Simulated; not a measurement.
# Hf3Be: the effect of target pressure

Crystal: Hf3Be.

```
Hf Be
1.0
    -2.09200    2.09200    4.35305
     2.09200   -2.09200    4.35305
     2.09200    2.09200   -4.35305
Hf Be
3 1
Direct
  0.50000 0.50000 0.00000
  0.25000 0.75000 0.50000
  0.75000 0.25000 0.50000
  0.00000 0.00000 0.00000
```

The cell comes from a database or a generator and needn't be the stable form of this composition.

Alike in all runs:

| Item | Value |
| --- | --- |
| Program | unnamed code |
| Task | relaxation of cell and atoms |
| Functional | PBE |
| Potentials or basis | built-in PAW |
| Cutoff | 420 eV (not typed: the program's choice for these potentials) |
| k mesh | 9 × 9 × 9 |
| Occupations | fermi-dirac, width 0.05 eV |
| Spin | no spin polarisation |

Each run relaxes the cell or the atoms first.

Task: One run gave: relaxed volume 16.41 Å³/atom. Which target pressure did it use?
A. 2 GPa
B. 0 GPa
C. 20 GPa
D. 10 GPa
E. 30 GPa

Result: C.

```tsv
target pressure	relaxed volume (Å³/atom)
0 GPa	19.06
2 GPa	18.70
5 GPa	18.22
10 GPa	17.53
20 GPa	16.41
30 GPa	15.54
```

Caveats: the plane-wave basis is chosen anew once the cell has moved, so the energies of steps on either side of that aren't comparable; the volume moved by over 15 % (some runs).

Cost: 6 timed runs behind this (PBE cell relaxation; inputs of 4 atoms) needed 17 to 28 s of wall time each (median 21 s), on 2 threads of Intel Xeon 6975P-C (Granite Rapids). Launch command: `dft run input.yaml --threads 2 --pin off --max-ram 5632MiB --backend cpu --events-out ev --progress --plain --runs-dir out`. The hosts were shared with other jobs. The program was a development build.
